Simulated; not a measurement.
# CH4F2MoO3: single points with varied inputs, part 2 of 2

Gaussian basis; the settings change from run to run. The steps go on from the part before.

**7. BHLYP/cc-pVTZ-DK**

Set apart from the defaults: unrestricted orbitals, D4 dispersion, relativity set to scalar, high accuracy.

Contents of in.yaml:

```yaml
crystal:
  periodic: [false, false, false]
  atoms:
    - {symbol: C, position_ang: [0.501120, -1.776857, -0.090079]}
    - {symbol: O, position_ang: [-0.390170, -0.833743, 0.433560]}
    - {symbol: Mo, position_ang: [-0.532812, 0.988192, 0.481401]}
    - {symbol: O, position_ang: [-2.155524, 1.213840, 0.707076]}
    - {symbol: O, position_ang: [-0.104071, 0.862727, -1.363031]}
    - {symbol: F, position_ang: [0.057236, 2.744615, 0.222807]}
    - {symbol: F, position_ang: [0.376508, 1.097576, 2.092947]}
    - {symbol: H, position_ang: [1.404537, -1.822267, 0.525045]}
    - {symbol: H, position_ang: [0.767430, -1.477744, -1.109548]}
    - {symbol: H, position_ang: [0.014631, -2.753249, -0.101091]}
    - {symbol: H, position_ang: [0.126417, 1.699909, -1.778586]}
basis:
  gaussian: {orbitals: cc-pVTZ-DK}
magnetization: {spin_polarized: true, initial_magnetization: 0}
hamiltonian: {xc: {name: BHLYP}, dispersion: d4, pseudopotentials: {relativity: scalar}}
accuracy: high
output: {forces: true}
```

The run is started by

```
> dft run in.yaml --threads 4 --pin off --events-out ev --progress --plain --max-ram 11315MiB
```

The log of the run, shortened:

```text
Functional definition: BHLYP
  name "BHLYP"
  cite "Becke, J. Chem. Phys. 98, 1372 (1993) doi:10.1063/1.464304"
  cite "Becke, Phys. Rev. A 38, 3098 (1988) doi:10.1103/PhysRevA.38.3098"
  cite "Lee, Yang & Parr, Phys. Rev. B 37, 785 (1988) doi:10.1103/PhysRevB.37.785"
[...]
5660 factors; integrals over basis functions are off by at most 2.6e-8 eV
[...]
mean field -122852.07429510 eV, -4514.7304582181 hartree, gradient 8.7e-8 eV, S^2 0.000000; 0 other end points of the search recorded, 0 dependent functions left out
[...]
reference -122852.07433094 eV, -4514.7304595353 hartree; 47, 47 occupied and 266, 266 virtual orbitals, 5660 factors
Total energy: -122852.38974591 eV, -4514.7420508216 hartree
Relativity: scalar
Atom 0 at     0.501120    -1.776857    -0.090079 Å, force     0.237145    -0.232901    -0.182344 eV/Å
Atom 1 at    -0.390170    -0.833743     0.433560 Å, force     0.031945     0.440772     0.073061 eV/Å
Atom 2 at    -0.532812     0.988192     0.481401 Å, force    -0.907218    -0.055042     0.037843 eV/Å
Atom 3 at    -2.155524     1.213840     0.707076 Å, force     1.107867    -0.150265    -0.140660 eV/Å
Atom 4 at    -0.104071     0.862727    -1.363031 Å, force     0.096561     0.532063     0.055884 eV/Å
Atom 5 at     0.057236     2.744615     0.222807 Å, force    -0.052093    -0.272559     0.051804 eV/Å
Atom 6 at     0.376508     1.097576     2.092947 Å, force    -0.130307    -0.022156    -0.286006 eV/Å
Atom 7 at     1.404537    -1.822267     0.525045 Å, force    -0.306115     0.013754    -0.181943 eV/Å
Atom 8 at     0.767430    -1.477744    -1.109548 Å, force    -0.095847    -0.123321     0.344815 eV/Å
Atom 9 at     0.014631    -2.753249    -0.101091 Å, force     0.150629     0.326230     0.010078 eV/Å
Atom 10 at     0.126417     1.699909    -1.778586 Å, force    -0.132567    -0.456576     0.217467 eV/Å
Dipole moment:     0.354330    -0.549219    -0.392950 e Å
```

It took 87 s on 4 threads of Arm Neoverse V2, shared host; peak memory 4.2 GiB.

Largest force 1.127 eV/Å, dipole 3.66 D, ⟨S²⟩ 0.000.

**8. CAM-B3LYP/def2-mTZVP**

Set apart from the defaults: multiplicity 3, atoms shaken by 0.15 Å, a point charge of -1.00 e beside it, D3(BJ) with three-body dispersion, high accuracy, the search for lower states set to off.

Contents of in.yaml:

```yaml
crystal:
  periodic: [false, false, false]
  atoms:
    - {symbol: C, position_ang: [0.618823, -2.132339, 0.144839]}
    - {symbol: O, position_ang: [-0.363304, -0.791955, 0.491729]}
    - {symbol: Mo, position_ang: [-0.439833, 1.367822, 0.585718]}
    - {symbol: O, position_ang: [-2.073743, 1.015467, 0.693897]}
    - {symbol: O, position_ang: [-0.229844, 0.823838, -1.427221]}
    - {symbol: F, position_ang: [-0.133707, 2.738725, 0.248613]}
    - {symbol: F, position_ang: [0.404417, 0.991994, 2.038896]}
    - {symbol: H, position_ang: [1.400465, -1.630958, 0.319578]}
    - {symbol: H, position_ang: [0.893596, -1.594150, -1.408772]}
    - {symbol: H, position_ang: [-0.189576, -2.864178, -0.126021]}
    - {symbol: H, position_ang: [0.063212, 1.755609, -1.756454]}
basis:
  gaussian: {orbitals: def2-mTZVP, point_charges: [{charge: -1.00, position_ang: [5.570, 0.483, 0.737]}]}
magnetization: {spin_polarized: true, initial_magnetization: 2}
hamiltonian: {xc: {name: CAM-B3LYP}, dispersion: d3bjatm}
accuracy: high
scf: {lower_state_search: off}
output: {forces: true}
```

The command is unchanged.

The log of the run, shortened:

```text
Functional definition: CAM-B3LYP
  name "CAM-B3LYP"
  cite "Yanai, Tew & Handy, Chem. Phys. Lett. 393, 51 (2004) doi:10.1016/j.cplett.2004.06.011"
  cite "Iikura, Tsuneda, Yanai & Hirao, J. Chem. Phys. 115, 3540 (2001) doi:10.1063/1.1383587"
  cite "Becke, Phys. Rev. A 38, 3098 (1988) doi:10.1103/PhysRevA.38.3098"
  cite "Lee, Yang & Parr, Phys. Rev. B 37, 785 (1988) doi:10.1103/PhysRevB.37.785"
  cite "Vosko, Wilk & Nusair, Can. J. Phys. 58, 1200 (1980) doi:10.1139/p80-159"
[...]
  # Exact exchange under (alpha + beta erf(omega r))/r, Becke's under what is left of 1/r.
[...]
3551 factors; integrals over basis functions are off by at most 4.2e-8 eV
675 factors; integrals over basis functions are off by at most 2.1e-9 eV
[...]
mean field -14523.04402232 eV, -533.7120237474 hartree, gradient 2.9e-8 eV, S^2 2.045435; 0 other end points of the search recorded, 0 dependent functions left out
[...]
Atom 2 at    -0.439833     1.367822     0.585718 Å, force    -9.535637   -33.807118     1.385011 eV/Å
Atom 3 at    -2.073743     1.015467     0.693897 Å, force    -2.469187     0.162450     0.266829 eV/Å
Atom 4 at    -0.229844     0.823838    -1.427221 Å, force     0.820882     3.476467     0.630374 eV/Å
Atom 5 at    -0.133707     2.738725     0.248613 Å, force     8.054356    35.760003    -8.381346 eV/Å
Atom 6 at     0.404417     0.991994     2.038896 Å, force     3.749337    -0.812118     6.143425 eV/Å
Atom 7 at     1.400465    -1.630958     0.319578 Å, force     7.148477     1.798435     2.461271 eV/Å
Atom 8 at     0.893596    -1.594150    -1.408772 Å, force    -0.937525    -1.103898     3.228139 eV/Å
Atom 9 at    -0.189576    -2.864178    -0.126021 Å, force     2.075861     0.108546     1.155466 eV/Å
Atom 10 at     0.063212     1.755609    -1.756454 Å, force    -0.596175    -2.512634    -0.031692 eV/Å
Dipole moment:     1.075366    -0.169201    -0.048940 e Å
Checks for a lower state left out: stability, starts, cluster_reference, orbital_swaps, neighbouring_geometries, increment
```

Run time: 26 s. Hardware: 4 threads of Arm Neoverse V2, shared host; peak memory 1.3 GiB.

Largest force 37.602 eV/Å, dipole 5.23 D, ⟨S²⟩ 2.045.

**9. r2SCAN0/def2-mTZVP**

Options: D4 dispersion.

Contents of in.yaml:

```yaml
crystal:
  periodic: [false, false, false]
  atoms:
    - {symbol: C, position_ang: [0.501120, -1.776857, -0.090079]}
    - {symbol: O, position_ang: [-0.390170, -0.833743, 0.433560]}
    - {symbol: Mo, position_ang: [-0.532812, 0.988192, 0.481401]}
    - {symbol: O, position_ang: [-2.155524, 1.213840, 0.707076]}
    - {symbol: O, position_ang: [-0.104071, 0.862727, -1.363031]}
    - {symbol: F, position_ang: [0.057236, 2.744615, 0.222807]}
    - {symbol: F, position_ang: [0.376508, 1.097576, 2.092947]}
    - {symbol: H, position_ang: [1.404537, -1.822267, 0.525045]}
    - {symbol: H, position_ang: [0.767430, -1.477744, -1.109548]}
    - {symbol: H, position_ang: [0.014631, -2.753249, -0.101091]}
    - {symbol: H, position_ang: [0.126417, 1.699909, -1.778586]}
basis:
  gaussian: {orbitals: def2-mTZVP}
hamiltonian: {xc: {name: r2SCAN0}, dispersion: d4}
output: {forces: true}
```

Same command.

The log of the run, shortened:

```text
Functional definition: r2SCAN0
  name "r2SCAN0"
  cite "Bursch, Neugebauer, Ehlert & Grimme, J. Chem. Phys. 156, 134105 (2022) doi:10.1063/5.0086040"
  cite "Furness, Kaplan, Ning, Perdew & Sun, J. Phys. Chem. Lett. 11, 8208 (2020) doi:10.1021/acs.jpclett.0c02405"
  cite "Furness, Kaplan, Ning, Perdew & Sun, J. Phys. Chem. Lett. 11, 9248 (2020) doi:10.1021/acs.jpclett.0c03077"
  parent r2scan
[...]
1480 factors; their error is unknown
[...]
mean field -14533.99591511 eV, -534.1144983839 hartree, gradient 5.7e-5 eV, S^2 0.000000; 0 other end points of the search recorded, 0 dependent functions left out
[...]
reference -14533.99593125 eV, -534.1144989772 hartree; 33, 33 occupied and 141, 141 virtual orbitals, 1480 factors
Total energy: -14534.07106697 eV, -534.1172601640 hartree
Atom 0 at     0.501120    -1.776857    -0.090079 Å, force     0.168132    -0.084734    -0.100149 eV/Å
Atom 1 at    -0.390170    -0.833743     0.433560 Å, force    -0.085497    -0.330309     0.054848 eV/Å
Atom 2 at    -0.532812     0.988192     0.481401 Å, force     0.009658    -0.111622    -0.067428 eV/Å
Atom 3 at    -2.155524     1.213840     0.707076 Å, force    -0.355804     0.041583     0.046225 eV/Å
Atom 4 at    -0.104071     0.862727    -1.363031 Å, force     0.057752     0.010873    -0.307743 eV/Å
Atom 5 at     0.057236     2.744615     0.222807 Å, force     0.133201     0.339234    -0.079558 eV/Å
Atom 6 at     0.376508     1.097576     2.092947 Å, force     0.179344     0.037567     0.305442 eV/Å
Atom 7 at     1.404537    -1.822267     0.525045 Å, force    -0.131634     0.007821    -0.096047 eV/Å
Atom 8 at     0.767430    -1.477744    -1.109548 Å, force    -0.039773    -0.048078     0.156750 eV/Å
Atom 9 at     0.014631    -2.753249    -0.101091 Å, force     0.069183     0.154871     0.003058 eV/Å
Atom 10 at     0.126417     1.699909    -1.778586 Å, force    -0.004561    -0.017206     0.084602 eV/Å
Dipole moment:     0.328052    -0.595945    -0.406872 e Å
```

Run time: 6.5 s. Hardware: 4 threads of Arm Neoverse V2, shared host; peak memory 0.55 GiB.

Largest force 0.373 eV/Å, dipole 3.81 D.

**10. RPA/def2-SVPD**

Edit in.yaml of step 9 so:

```diff
@@ -15,4 +15,4 @@
 basis:
-  gaussian: {orbitals: def2-mTZVP}
-hamiltonian: {xc: {name: r2SCAN0}, dispersion: d4}
-output: {forces: true}
+  gaussian: {orbitals: def2-SVPD}
+hamiltonian: {xc: {name: HF}}
+correlation: {method: rpa}
```

The command is unchanged.

The log of the run:

```text
Functional definition: HF
  name "HF"
  cite "Fock, Z. Phys. 61, 126 (1930) doi:10.1007/BF01340294"
  parent pbe
  exchange = exact_x
  correlation = 0
1950 factors; integrals over basis functions are off by at most 1.0e-3 eV
mean field evaluation 1: about -14432.7429 eV, gradient 8.7e1 eV
mean field evaluation 2: about -14432.9340 eV, gradient 8.8e1 eV
mean field evaluation 4: about -14446.4661 eV, gradient 1.7e1 eV
mean field evaluation 8: about -14447.0407 eV, gradient 7.8e-1 eV
mean field evaluation 16: about -14447.0432 eV, gradient 1.9e-6 eV
mean field -14447.04320536 eV, -530.9190452392 hartree, gradient 1.9e-6 eV, S^2 0.000000; 0 other end points of the search recorded, 0 dependent functions left out
6 core orbitals not correlated: weight in the atoms' cores, before any rotation towards them, 1.000 or more for the frozen orbitals, at most 0.000 for the correlated occupied ones
reference -14447.04320536 eV, -530.9190452392 hartree; 27, 27 occupied and 168, 168 virtual orbitals, 1950 factors
Total energy: -14492.01103815 eV, -532.5715826143 hartree
```

Run time: 6 s. Hardware: 4 threads of Arm Neoverse V2, shared host; peak memory 0.65 GiB.

**11. The runs in one table**

```
               level  charge  multiplicity               geometry  functions  energy (eV)   time
   LC-wPBE/def2-SVPD      -1             2  relaxed, point charge        201   -14526.719  6.5 s
  revPBE0/def2-mTZVP       0             1                relaxed        174   -14536.482  3.8 s
PBE0-DH/ANO-RCC-VTZP       0             1                 scaled        304  -122834.101   76 s
      BHLYP/def2-SVP       0             1                 shaken        135   -14511.406  4.8 s
    HSE06/def2-mTZVP       0             1                relaxed        174   -14528.633  2.9 s
    BHLYP/cc-pVTZ-DK       0             1                relaxed        313  -122852.390   87 s
CAM-B3LYP/def2-mTZVP       0             3   shaken, point charge        174   -14523.265   26 s
  r2SCAN0/def2-mTZVP       0             1                relaxed        174   -14534.071  6.5 s
       RPA/def2-SVPD       0             1                relaxed        201   -14492.011    6 s
```

**12. What came out**

What follows sums up all 2 parts.

| quantity | value |
| --- | --- |
| runs | 9 |
| quickest | HSE06/def2-mTZVP, 2.9 s |
| slowest | BHLYP/cc-pVTZ-DK, 87 s |
| spread of total energies, same state and geometry | 108360.4 eV |
| dipole, same state and geometry | 3.66 to 3.81 D |

**Reading.** BHLYP/cc-pVTZ-DK took 30 times as long as HSE06/def2-mTZVP. The jobs differ in tasks and options as well as level. Total energies at one charge and spin differ by 108360 eV between levels, so only differences within one level mean anything. Some of these runs are scalar-relativistic and others not, which shifts the totals of all-electron atoms past neon by several eV an atom and more; core potentials, where a basis has them, take the core out of the total altogether. At the PBE0-D4/def2-TZVP geometry and in the same state, the sound runs without point charges leave forces up to 1.13 eV/Å (BHLYP/cc-pVTZ-DK), against 19.0 eV/Å where the atoms were moved. At that geometry and state the dipole changes by 4 % between the lowest and highest value.
